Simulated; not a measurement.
# Ca2CuO3: magnetic states

Aim: for Ca2CuO3, compare magnetic states; the runs are relaxing the atoms and single point.

Method: DFT PBE+U, scalar-relativistic, plane waves, PAW, and further levels as typed in the inputs.

## (1) The system as given

Symmetry: Immm, No. 71, orthorhombic system. Conventional cell: a = 3.262 Å, b = 3.758 Å, c = 12.288 Å, α = 90.00°, β = 90.00°, γ = 90.00°. Ca (site symmetry mm2) is surrounded by 7 O at 2.33 to 2.49 Å. Cu (site symmetry mmm) has 4 O at 1.88 to 1.97 Å as nearest neighbours. O (site symmetry mm2) has 1 Cu at 1.97 Å and 5 Ca at 2.33 to 2.49 Å as nearest neighbours. O (site symmetry mmm) is surrounded by 2 Cu at 1.88 Å and 4 Ca at 2.46 Å.

Coordinates:

```
CELL_PARAMETERS angstrom
3.26200 0.00000 0.00000
0.00000 7.51600 0.00000
1.63100 1.87900 6.14400
ATOMIC_POSITIONS crystal
Ca 0.65000 0.07500 0.70000
Ca 0.65000 0.57500 0.70000
Ca 0.35000 0.42500 0.30000
Ca 0.35000 0.92500 0.30000
Cu 0.00000 0.25000 0.00000
Cu 0.00000 0.75000 0.00000
O 0.84000 0.17000 0.32000
O 0.84000 0.67000 0.32000
O 0.16000 0.33000 0.68000
O 0.16000 0.83000 0.68000
O 0.00000 0.00000 0.00000
O 0.00000 0.50000 0.00000
```

The structure rests on an entry of the Crystallography Open Database; cell or positions may have been set otherwise for this series.

## (2) Relaxing the atoms: Ca2CuO3, moments +−

File input.yaml:

```yaml
crystal:
  lattice:
    - [3.262, 0.0, 0.0]
    - [0.0, 7.516, 0.0]
    - [1.631, 1.879, 6.144]
  atoms:
    - { symbol: Ca, position: [0.65, 0.075, 0.7] }
    - { symbol: Ca, position: [0.65, 0.575, 0.7] }
    - { symbol: Ca, position: [0.35, 0.425, 0.3] }
    - { symbol: Ca, position: [0.35, 0.925, 0.3] }
    - { symbol: Cu, position: [0.0, 0.25, 0.0], spin: 1.0 }
    - { symbol: Cu, position: [0.0, 0.75, 0.0], spin: -1.0 }
    - { symbol: O, position: [0.84, 0.17, 0.32] }
    - { symbol: O, position: [0.84, 0.67, 0.32] }
    - { symbol: O, position: [0.16, 0.33, 0.68] }
    - { symbol: O, position: [0.16, 0.83, 0.68] }
    - { symbol: O, position: [0.0, 0.0, 0.0] }
    - { symbol: O, position: [0.0, 0.5, 0.0] }
magnetization:
  spin_polarized: true
scf:
  occupations: { method: gaussian, width: 0.02 }
output:
  forces: true
  stress: true
  populations: true
  write_density: true
  write_potential: true
  elf: true
  volumetric_format: npy
hamiltonian:
  hubbard: { sites: [{ species: Cu, l: d, u_eff: 8.0 }] }
  xc: pbe
kpoints:
  mp_grid: { grid: [8, 4, 4] }
relax:
  f_tol: 0.01
```

Launch:

```console
$ dft run input.yaml --threads 16 --pin off --max-ram 32768MiB --backend cpu --events-out ev --progress --plain --runs-dir out
```

The log of the run:

```text
Warning: crystal.symmetry: narrowed to the stabiliser of the k-point mesh — unitary ops 4 → 2, anti-unitary 4 → 2; excluded 4 operations that carry a point of the 8×4×4 mesh (shift [0, 0, 0]) off the mesh (the run samples exactly the mesh kpoints.mp_grid names, as under crystal.symmetry.detect: false, and its converged state has the mesh's symmetry, not the crystal's; ε∞, the Born charges and the force constants of a linear response (`dielectric:` by the response, `phonons.method: dfpt`) are averaged over those of the crystal's operations that the state keeps within a tolerance, where `mesh_tensors`, `unaveraged_element` or `gamma_mean_max_change_ev_ang2` stands beside them; a row that `dielectric.field_direction` solves alone is averaged likewise, with nothing beside; a Γ-centred mesh of equal divisions is mapped onto itself by every operation and keeps the whole group, as does a half-shifted one under kpoints.further_shifts: images)
[... 1 line left out ...]
Warning: RAYON_NUM_THREADS=16 ignored (pool sized by the plan → 16); use --threads N
Ca: projections on atomic orbitals take those of the free atom [Ne] 3s2 3p6 4s2, of charge +0.00 (hamiltonian.pseudopotentials.projection_atoms); the dataset's partial waves leave at most 2.9e-7 of an orbital's norm unspanned inside its sphere
Cu: projections on atomic orbitals take those of the free atom [Ne] 3s2 3p6 3d10 4s1, of charge +0.00 (hamiltonian.pseudopotentials.projection_atoms); the dataset's partial waves leave at most 2.0e-6 of an orbital's norm unspanned inside its sphere
O: projections on atomic orbitals take those of the free atom [He] 2s2 2p4, of charge +0.00 (hamiltonian.pseudopotentials.projection_atoms); the dataset's partial waves leave at most 1.9e-8 of an orbital's norm unspanned inside its sphere
Engine: dft, x86_64-unknown-linux-gnu
Pseudopotentials: kind: paw
Pseudopotential: Ca, paw, valence charge 10, recommended cutoff 420 eV (normal), Ca.paw
Pseudopotential: Cu, paw, valence charge 19, recommended cutoff 420 eV (normal), Cu.paw
Pseudopotential: O, paw, valence charge 6, recommended cutoff 420 eV (normal), O.paw
Functional definition: PBE
  parameter kappa = 0.804
  parameter beta = 0.06672455060314922
  exchange = pbe_x(kappa = kappa, mu = beta*pi^2/3)
  correlation = pbe_c(beta = beta)
Crystal: 12 atoms, lattice volume = 150.634 Å³
Basis set: ecut = 420 eV, 2939 PW (Γ), exchange–correlation on 48×108×90 points (8 copies of the dense FFT grid, shifted against one another)
Bands: 70, of which v1, the nominal top of the filled ones, is band 57 counted from 1 (56 counted from 0)
Symmetry: 2 space group operations
k-points: 68 of 128
Non-local potential: Ca, projectors of the file, l = 0: 3, l = 1: 2, l = 2: 2
Non-local potential: Cu, projectors of the file, l = 0: 3, l = 1: 2, l = 2: 3, l = 3: 1
Non-local potential: O, projectors of the file, l = 0: 2, l = 1: 2, l = 2: 1
PAW form: soft (Blöchl's): semilocal exchange-correlation on the pseudo side does not see the compensation charge
PAW one-centre angular grid: Ca, 110 points (default); XC on 64 Gauss nodes
PAW one-centre angular grid: Cu, 590 points (default); XC on 64 Gauss nodes
PAW one-centre angular grid: O, 110 points (default); XC on 64 Gauss nodes
Initial density: superposition of atomic densities (chi_scale 0.1, normalization cell, long waves kept (reshape's long-wave potential 0.05 eV rms))
Starting moments: Σ|m| = 2 μB on 2 of 12 sites
Initial wavefunctions: pseudopotential atomic-orbital guess
Functional: x = pbe(κ = 0.804, μ = 0.2195149727645171), c = pbe(β = 0.06672455060314922)
SCF iter   1: F=—  HF=-23933.910967 eV  |F-HF|=—  |Δ(HF+E_count)|=         —  Δρ=5.97e-2 (↑5.97e-2 ↓5.97e-2)  dr2=1.75e1  dr2_m=1.62e0  M=0.000 μB ∫|m|=1.092 μB  β_m=0.30  ethr=3.10e-3  ⟨swp⟩=8.4  Hψ=21432  notcnv=0  defer=90
preconditioner: auto → Resta (q_TF=auto, 2.604 Å⁻¹)  ε∞=5.2  [insulator: Δε(μ)=0.314 eV  Ē_g=13.924 eV  σ=0.020 eV  W_gap=1.00  n_scr=48 (ndim 8)  ℏωp=28.7 eV  f_vac=0.000  D(μ)=0.00/eV (n_scr^D=0)  ε∞_Penn≈5.2]
[... 120 lines left out ...]
SCF converged after 5 iterations
Magnetization: 0.0000 μB (57.0000 up, 57.0000 down)
Absolute magnetization: 1.6577 μB (∫|ρ↑−ρ↓|, with the PAW one-centre terms)
Spin contamination: 0.7379 ħ² per cell (⟨S²⟩ above its minimum at these occupations)
Per-site moments (μB) at R_I (Å): [(0.003938239219689576, 0.9489591285271043), (-0.003938239219689594, 0.9489591285271043), (0.003938239219689737, 0.9489591285271048), (-0.0039382392196897435, 0.9489591285271048), (0.48886515239611855, 0.7750874999999998), (-0.48886515239611855, 0.7750874999999998), (0.08911432261163278, 0.8240696714166236), (-0.0891143226116328, 0.8240696714166236), (0.08911432261163273, 0.8240696714166234), (-0.08911432261163274, 0.8240696714166234), (5.682226973080874e-16, 0.7750874999999998), (-5.989968560297735e-16, 0.7750875000000002)]
Free energy (F): -23930.572388 eV
Harris-Foulkes:  -23930.572388 eV  (|F-HF|=7.29e-9)
Internal energy: -23930.572388 eV  (E = F + TS)
E sigma→0 (E₀):  -23930.572388 eV
Fermi energy:    9.850822 eV
--- Per-component energies (eV) ---
  E_band       = -1381.606402
  E_kinetic    = 2768.857376
  E_local      = -15525.107998  (includes V_loc(G=0)·N_el)
  E_nonlocal   = 1323.921131
  E_hartree    = 6490.215024
  E_xc         = -1177.633267
  E_vxc        = -1490.008260  (∫ρ·V_xc dr)
  E_hubbard    = 2.628698  (on-site DFT+U / exact-exchange correction)
  E_vhub       = -70.325791  (the Hubbard potential's part of the band-sum identity)
  E_paw        = -7704.374588  (= ΣΔE_a)
  E_vpaw       = -1369.393661  (= ΣTr[D̂ρ^β])
  E_aug_tail   = 0.015078  (compensation charges beyond the density's cutoff)
  E_ewald      = -10109.093841
  E_smearing   = -0.000000  (= −TS)
  E_closure    = -0.000000  (closes the sum)
  Σ components = -23930.572388   (vs F -23930.572388, Δ=0.00e0)
--- Forces (eV/Å), atoms counted from 1 ---
  atom   1  Ca    -0.00000227    -0.00003123    -0.00037458
  atom   2  Ca    -0.00000227    -0.00003123    -0.00037458
  atom   3  Ca     0.00000227     0.00003123     0.00037458
  atom   4  Ca     0.00000227     0.00003123     0.00037458
  atom   5  Cu     0.00000000     0.00000000     0.00000000
  atom   6  Cu     0.00000000     0.00000000     0.00000000
  atom   7  O     -0.00000167     0.00002508     0.00039486
  atom   8  O     -0.00000167     0.00002508     0.00039486
  atom   9  O      0.00000167    -0.00002508    -0.00039486
  atom  10  O      0.00000167    -0.00002508    -0.00039486
  atom  11  O      0.00000000    -0.00000000    -0.00000000
  atom  12  O     -0.00000000     0.00000000     0.00000000
  max |Σ_I F_I| component: 5.42e-20 eV/Å
--- Stress (GPa, compression-positive) ---
        1.521889       0.000068       0.000198
        0.000068       5.369621       0.005667
        0.000198       0.005666       2.573250
  P = ⅓ Tr σ = 3.1549 GPa (31.549 kbar)
--- Band table (eV; the first three rows and the last of 136) ---
[... 4 lines left out ...]
--- Relaxed structure (4 steps of the walk, 4 accepted, 0 SCFs on fresh bases) ---
  F+E_penalty+E_count = -23930.57238756 eV   max|allowed force component| = 3.949e-4 eV/Å
  atoms:
    - { symbol: Ca, position: [0.6502075001515336, 0.07507827768361239, 0.6995852216245491] }
    - { symbol: Ca, position: [0.6502075001515336, 0.5750782776836124, 0.6995852216245491] }
    - { symbol: Ca, position: [0.34979249984846666, 0.4249217223163876, 0.30041477837545083] }
    - { symbol: Ca, position: [0.34979249984846666, 0.9249217223163876, 0.30041477837545083] }
    - { symbol: Cu, position: [0.0, 0.24999999999999994, 0.0] }
    - { symbol: Cu, position: [0.0, 0.75, 0.0] }
    - { symbol: O, position: [0.8374208522737703, 0.16866588542336666, 0.32515374812285214] }
    - { symbol: O, position: [0.8374208522737703, 0.6686658854233667, 0.32515374812285214] }
    - { symbol: O, position: [0.16257914772622978, 0.3313341145766331, 0.674846251877148] }
    - { symbol: O, position: [0.16257914772622978, 0.8313341145766331, 0.674846251877148] }
    - { symbol: O, position: [0.0, 0.0, 0.0] }
    - { symbol: O, position: [0.0, 0.5, 0.0] }
--- Löwdin populations: 12 sites ---
  site symbol       q [e]    m [muB]
     0     Ca      8.3434     0.0017
     1     Ca      8.3434    -0.0017
     2     Ca      8.3434     0.0017
     3     Ca      8.3434    -0.0017
     4     Cu     18.0597     0.4292
     5     Cu     18.0597    -0.4292
     6      O      7.2002     0.1121
     7      O      7.2002    -0.1121
     8      O      7.2002     0.1121
     9      O      7.2002    -0.1121
    10      O      7.1316    -0.0000
    11      O      7.1316    -0.0000
  spilling = 0.012660 (of n_electrons = 114.000000)
```

It took 34 s on 16 threads of Intel Xeon Platinum 8488C (Sapphire Rapids), shared host; peak memory 2.2 GiB.

The steps of the relaxation:

| step | E - E(step 1) (eV/cell) | largest force component (eV/Å) |
| --- | --- | --- |
| 1 | 0.0000 | 0.4705 |
| 2 | -0.0206 | 0.1919 |
| 3 | -0.0294 | 0.0150 |
| 4 | -0.0294 | 0.0004 |
| 4 | -0.0294 | 0.0004 |

Step 1 is the start.

Site by site:

```tsv
atom	moment in the atom's sphere (μB)	Löwdin electrons
Ca1	0.00	8.34
Ca2	0.00	8.34
Ca3	0.00	8.34
Ca4	0.00	8.34
Cu5	0.49	18.06
Cu6	-0.49	18.06
O7	0.09	7.20
O8	-0.09	7.20
O9	0.09	7.20
O10	-0.09	7.20
O11	0.00	7.13
O12	0.00	7.13
```

The Löwdin counts miss 1.44 of the 114 electrons, which the atomic orbitals do not span, so they are no charges.

Density in a lattice plane of the grid's cell (edges 7.52 and 6.63 Å, at 0.000 of the third edge), which holds Cu and O.

Ten even steps from '0' (0.07 e/Å³) to '9' (63.56 e/Å³):
```
000001320000000001320000
000000000000000000000000
000000000000000000000000
000000000000000000000000
000000000000000000000000
000000000000000000000000
000000000000000000000000
000000000000000000000000
000000000000000000000000
000000000000000000000000
000000000000000000000000
000000000000000000000000
000000000000000000000000
000000000000000000000000
000000000000000000000000
000000000000000000000000
000002310000000002310000
100004940000100004940000
```
Columns run along the first of these edges and rows up along the second, over one cell in 24 and 18 even steps from the bottom left corner. Atoms in the plane (fractional): Cu at (0.25, 0.00), Cu at (0.75, 0.00), O at (0.00, 0.00), O at (0.50, 0.00).

ELF in the same plane.

Ten even steps from '0' (0.03) to '9' (0.92):
```
788313652158788313652158
897311111126897311111126
343101222101343101222101
000014777630000014777630
000015888862000015888862
001003899983001003899983
001001588874001001588874
000000146652000000146652
000000000000000000000000
025664100000025664100000
047888510010047888510010
038999830010038999830010
026888851000026888851000
003677741000003677741000
310122210134310122210134
862111111379862111111379
785125631388785125631388
157227972275157227972275
```
Columns run along the first of these edges and rows up along the second, over one cell in 24 and 18 even steps from the bottom left corner. Atoms in the plane (fractional): Cu at (0.25, 0.00), Cu at (0.75, 0.00), O at (0.00, 0.00), O at (0.50, 0.00).

Both are smooth fields of the valence electrons: close to the nuclei they are not physical.

Spin density (up less down) in a lattice plane of the grid's cell (edges 7.52 and 6.63 Å, at 0.000 of the third edge), which holds Cu and O.

Ten even steps from ' ' (-2.17 e/Å³) to '@' (2.17 e/Å³):
```
==++++==++++****++++==++++====++====----====++==
==++++======++++++====++++====++++++======++++==
==++++========++========++====++++++++==++++++++
++++======++++++++++++======++++++============++
++++++====++++++++++++========++++============++
++++++========++++++==========++++++++======++++
++++++======++++++++++++======++++++============
==++++++++++++++++++++++++======================
++++++++++++++++++++++++++======================
++++++++++++++++++++++++========================
==++++++++++++======++++++============++++++====
======++++++========++++++++++======++++++++====
====++++++++++++====++++++++============++++====
====++++++++++++======++++++============++++++==
++========++========++++==++++++++==++++++++====
++++====++++++======++++====++++======++++++====
++++==++++****++++==++++====++====----====++====
++++==++++##@@##++++==++++==++====::  ::====++==
```
Columns run along the first of these edges and rows up along the second, over one cell in 24 and 18 even steps from the bottom left corner. Atoms in the plane (fractional): Cu at (0.25, 0.00), Cu at (0.75, 0.00), O at (0.00, 0.00), O at (0.50, 0.00).

Outside the cores ELF peaks at 0.85 in the shell around O, 0.6 Å from O; 0.85 beside O, off the lines to its neighbours, 0.6 Å from O.

## (3) Single point

It takes the final geometry of step 2.

File input.yaml:

```yaml
crystal:
  lattice:
    - [3.262, 0.0, 0.0]
    - [0.0, 7.516, 0.0]
    - [1.631, 1.879, 6.144]
  atoms:
    - { symbol: Ca, position: [0.6502075002, 0.0750782777, 0.6995852216] }
    - { symbol: Ca, position: [0.6502075002, 0.5750782777, 0.6995852216] }
    - { symbol: Ca, position: [0.3497924998, 0.4249217223, 0.3004147784] }
    - { symbol: Ca, position: [0.3497924998, 0.9249217223, 0.3004147784] }
    - { symbol: Cu, position: [0.0, 0.25, 0.0], spin: 1.0 }
    - { symbol: Cu, position: [0.0, 0.75, 0.0], spin: -1.0 }
    - { symbol: O, position: [0.8374208523, 0.1686658854, 0.3251537481] }
    - { symbol: O, position: [0.8374208523, 0.6686658854, 0.3251537481] }
    - { symbol: O, position: [0.1625791477, 0.3313341146, 0.6748462519] }
    - { symbol: O, position: [0.1625791477, 0.8313341146, 0.6748462519] }
    - { symbol: O, position: [0.0, 0.0, 0.0] }
    - { symbol: O, position: [0.0, 0.5, 0.0] }
magnetization:
  spin_polarized: true
scf:
  occupations: { method: gaussian, width: 0.02 }
output:
  forces: true
  stress: true
  populations: true
hamiltonian:
  hubbard: { sites: [{ species: Cu, l: d, u_eff: 8.0 }] }
  xc: pbe
kpoints:
  mp_grid: { grid: [8, 4, 4] }
```

Launch:

```console
$ dft run input.yaml --threads 16 --pin off --max-ram 32768MiB --backend cpu --events-out ev --progress --plain --runs-dir out
```

The log of the run, shortened:

```text
Warning: the atoms were moved onto the symmetric positions of the space group found under crystal.symmetry.tolerance 1.0e-5 (fractional; no operation is sought that the atoms, as they stand in a round, miss by more than twice it, and no atom is moved by as much as it), and the run uses [...]
Warning: crystal.symmetry: narrowed to the stabiliser of the k-point mesh — unitary ops 4 → 2, anti-unitary 4 → 2; excluded 4 operations that carry a point of the 8×4×4 mesh (shift [0, 0, 0]) off the mesh (the run samples exactly the mesh kpoints.mp_grid names, as under [...]
Warning: RAYON_NUM_THREADS=16 ignored (pool sized by the plan → 16); use --threads N
[...]
--- Stress (GPa, compression-positive) ---
        1.521819       0.000068       0.000232
        0.000068       5.369645       0.005666
        0.000232       0.005665       2.573915
  P = ⅓ Tr σ = 3.1551 GPa (31.551 kbar)
--- Band table (eV; the first three rows and the last of 136) ---
[...]
Occupation matrices written to <dir>
--- Löwdin populations: 12 sites ---
  site symbol       q [e]    m [muB]
     0     Ca      8.3434     0.0017
     1     Ca      8.3434    -0.0017
     2     Ca      8.3434     0.0017
     3     Ca      8.3434    -0.0017
     4     Cu     18.0597     0.4292
     5     Cu     18.0597    -0.4292
     6      O      7.2002     0.1121
     7      O      7.2002    -0.1121
     8      O      7.2002     0.1121
     9      O      7.2002    -0.1121
    10      O      7.1315     0.0000
    11      O      7.1315     0.0000
  spilling = 0.012660 (of n_electrons = 114.000000)
```

Wall time 9.3 s (16 threads of Intel Xeon Platinum 8488C (Sapphire Rapids), shared host); peak memory 2.1 GiB.

By site:

```tsv
atom	moment in the atom's sphere (μB)	Löwdin electrons
Ca1	0.00	8.34
Ca2	0.00	8.34
Ca3	0.00	8.34
Ca4	0.00	8.34
Cu5	0.49	18.06
Cu6	-0.49	18.06
O7	0.09	7.20
O8	-0.09	7.20
O9	0.09	7.20
O10	-0.09	7.20
O11	0.00	7.13
O12	0.00	7.13
```

The Löwdin counts miss 1.44 of the 114 electrons, which the atomic orbitals do not span, so they are no charges.

## (4) Single point: total moment held at 2 μB

It takes the final geometry of step 2: starting moments are set anew.

input.yaml: that of step 3 with these lines changed.

```diff
@@ -11,3 +11,3 @@
     - { symbol: Cu, position: [0.0, 0.25, 0.0], spin: 1.0 }
-    - { symbol: Cu, position: [0.0, 0.75, 0.0], spin: -1.0 }
+    - { symbol: Cu, position: [0.0, 0.75, 0.0], spin: 1.0 }
     - { symbol: O, position: [0.8374208523, 0.1686658854, 0.3251537481] }
@@ -20,2 +20,4 @@
   spin_polarized: true
+  initial_magnetization: 2
+  spin_locking: { lock_magnetization: hard }
 scf:
```

Launch:

```console
$ dft run input.yaml --threads 16 --pin off --max-ram 32768MiB --backend cpu --events-out ev --progress --plain --runs-dir out
```

The log of the run, shortened:

```text
Warning: the atoms were moved onto the symmetric positions of the space group found under crystal.symmetry.tolerance 1.0e-5 (fractional; no operation is sought that the atoms, as they stand in a round, miss by more than twice it, and no atom is moved by as much as it), and the run uses [...]
Warning: crystal.symmetry: narrowed to the stabiliser of the k-point mesh — unitary ops 8 → 4; excluded 4 operations that carry a point of the 8×4×4 mesh (shift [0, 0, 0]) off the mesh (the run samples exactly the mesh kpoints.mp_grid names, as under crystal.symmetry.detect: false, and [...]
Warning: output.stress: scf.convergence.dr2_threshold = 1e-7 eV (the SCF's general default) is looser than the 1.2e-9 eV advised for a printed stress (1e-10 eV for each atom of the cell: 12). What an SCF threshold leaves in a stress goes as its square root, and in the free energy as the [...]
Warning: RAYON_NUM_THREADS=16 ignored (pool sized by the plan → 16); use --threads N
[...]
  atom   7  O     -0.00003016     0.00195864     0.08978619
  atom   8  O     -0.00003016     0.00195864     0.08978619
[...]
--- Stress (GPa, compression-positive) ---
        1.656781       0.000084       0.000273
        0.000084       5.126312       0.005345
        0.000273       0.005343       3.938646
  P = ⅓ Tr σ = 3.5739 GPa (35.739 kbar)
--- Band table (eV; the first three rows and the last of 136) ---
[...]
Occupation matrices written to <dir>
--- Löwdin populations: 12 sites ---
  site symbol       q [e]    m [muB]
     0     Ca      8.3460    -0.0007
     1     Ca      8.3460    -0.0007
     2     Ca      8.3460    -0.0007
     3     Ca      8.3460    -0.0007
     4     Cu     17.9928     0.5478
     5     Cu     17.9928     0.5478
     6      O      7.2124     0.1394
     7      O      7.2124     0.1394
     8      O      7.2124     0.1394
     9      O      7.2124     0.1394
    10      O      7.1552     0.1708
    11      O      7.1552     0.1708
  spilling = 0.012899 (of n_electrons = 114.000000)
```

Run time: 9.2 s. Hardware: 16 threads of Intel Xeon Platinum 8488C (Sapphire Rapids), shared host; peak memory 2.1 GiB.

By site:

```tsv
atom	moment in the atom's sphere (μB)	Löwdin electrons
Ca1	0.00	8.35
Ca2	0.00	8.35
Ca3	0.00	8.35
Ca4	0.00	8.35
Cu5	0.61	17.99
Cu6	0.61	17.99
O7	0.11	7.21
O8	0.11	7.21
O9	0.11	7.21
O10	0.11	7.21
O11	0.12	7.16
O12	0.12	7.16
```

The Löwdin counts miss 1.47 of the 114 electrons, which the atomic orbitals do not span, so they are no charges.

[end of part 1 of 3]
